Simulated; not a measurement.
# Cs3ScCl6: a trial structure relaxed

Aim: relax Cs3ScCl6 from this start, structure reported for this formula (Fm-3m, No. 225), and see where it ends.

Method: DFT r2SCAN, scalar-relativistic, plane waves, PAW.

## (1) The structure to begin with

The structure is cubic, space group Fm-3m (No. 225). Conventional cell: a = 11.127 Å, b = 11.127 Å, c = 11.127 Å, α = 90.00°, β = 90.00°, γ = 90.00°. Cs (site symmetry -43m) is surrounded by 12 Cl at 3.94 Å. Around Cs (site symmetry m-3m) lie 6 Cl at 2.92 Å. Sc (site symmetry m-3m) is surrounded by 6 Cl at 2.65 Å. Around Cl (site symmetry 4mm) lie 1 Sc at 2.65 Å and 5 Cs at 2.92 to 3.94 Å.

Structure file:

```cif
data_structure
_symmetry_space_group_name_H-M 'P 1'
_symmetry_Int_Tables_number 1
_cell_length_a 7.8678
_cell_length_b 7.8678
_cell_length_c 7.8678
_cell_angle_alpha 60.000
_cell_angle_beta 60.000
_cell_angle_gamma 60.000
_cell_volume 344.39
loop_
_atom_site_label
_atom_site_type_symbol
_atom_site_fract_x
_atom_site_fract_y
_atom_site_fract_z
_atom_site_occupancy
Cs1 Cs 0.25000 0.25000 0.25000 1
Cs2 Cs 0.75000 0.75000 0.75000 1
Cs3 Cs 0.50000 0.50000 0.50000 1
Sc1 Sc 0.00000 0.00000 0.00000 1
Cl1 Cl 0.23800 0.76200 0.76200 1
Cl2 Cl 0.76200 0.23800 0.76200 1
Cl3 Cl 0.76200 0.23800 0.23800 1
Cl4 Cl 0.23800 0.76200 0.23800 1
Cl5 Cl 0.76200 0.76200 0.23800 1
Cl6 Cl 0.23800 0.23800 0.76200 1
```

## (2) Probe: one point at the start

File input.yaml:

```yaml
crystal:
  lattice:
    - [0.0, 5.5634, 5.5634]
    - [5.5634, 0.0, 5.5634]
    - [5.5634, 5.5634, 0.0]
  atoms:
    - { symbol: Cs, position: [0.25, 0.25, 0.25] }
    - { symbol: Cs, position: [0.75, 0.75, 0.75] }
    - { symbol: Cs, position: [0.5, 0.5, 0.5] }
    - { symbol: Sc, position: [0.0, 0.0, 0.0] }
    - { symbol: Cl, position: [0.238, 0.762, 0.762] }
    - { symbol: Cl, position: [0.762, 0.238, 0.762] }
    - { symbol: Cl, position: [0.762, 0.238, 0.238] }
    - { symbol: Cl, position: [0.238, 0.762, 0.238] }
    - { symbol: Cl, position: [0.762, 0.762, 0.238] }
    - { symbol: Cl, position: [0.238, 0.238, 0.762] }
basis:
  ecutwfc: 500
kpoints:
  mp_grid: { grid: [4, 4, 4] }
hamiltonian:
  xc: r2scan
scf:
  occupations: { method: gaussian, width: 0.1 }
  lower_state_search: "off"
output:
  forces: true
  stress: true
  eigenvalues: true
```

Started as:

```sh
$ dft run input.yaml --threads 1 --pin off --max-ram 2560MiB --backend cpu --events-out ev --progress --plain --runs-dir out
```

Output, shortened:

```text
Warning: RAYON_NUM_THREADS=1 ignored (pool sized by the plan → 1); use --threads N
[...]
Pseudopotentials: kind: paw
Pseudopotential: Cs, paw, valence charge 9, recommended cutoff 500 eV (meta_gga), Cs.paw
Pseudopotential: Sc, paw, valence charge 11, recommended cutoff 500 eV (meta_gga), Sc.paw
Pseudopotential: Cl, paw, valence charge 7, recommended cutoff 500 eV (meta_gga), Cl.paw
Functional definition: r2SCAN
[...]
Crystal: 10 atoms, lattice volume = 344.390 Å³
Basis set: ecut = 500 eV, 8801 PW (Γ), exchange–correlation on 240×240×240 points (64 copies of the dense FFT grid, shifted against one another)
Bands: 50, of which v1, the nominal top of the filled ones, is band 40 counted from 1 (39 counted from 0)
[...]
E sigma→0 (E₀):  -25721.694764 eV
Fermi energy:    3.410822 eV
[...]
--- Forces (eV/Å), atoms counted from 1 ---
  atom   1  Cs     0.00000000     0.00000000    -0.00000000
  atom   2  Cs    -0.00000000     0.00000000    -0.00000000
  atom   3  Cs     0.00000000    -0.00000000    -0.00000000
  atom   4  Sc     0.00000000    -0.00000000     0.00000000
  atom   5  Cl     2.22040478    -0.00000000     0.00000000
  atom   6  Cl     0.00000000     2.22040478    -0.00000000
  atom   7  Cl    -2.22040478     0.00000000     0.00000000
  atom   8  Cl     0.00000000    -2.22040478    -0.00000000
[...]
--- Stress (GPa, compression-positive) ---
        0.508393       0.000000       0.000000
       -0.000000       0.508393       0.000000
       -0.000000       0.000000       0.508393
  P = ⅓ Tr σ = 0.5084 GPa (5.084 kbar)
--- Band table (eV; the first three rows and the last of 8) ---
[...]
```

It took 20 s on 1 thread of Intel Xeon Platinum 8375C at 2.90GHz (Ice Lake), shared host; peak memory 1.6 GiB.

From the probe: pressure 0.5 GPa, largest force 2.22 eV/Å, gap on this mesh 3.89 eV. Stress or forces are large, so a loose relaxation on a coarse mesh comes first.

(Continued in part 2 of 3.)
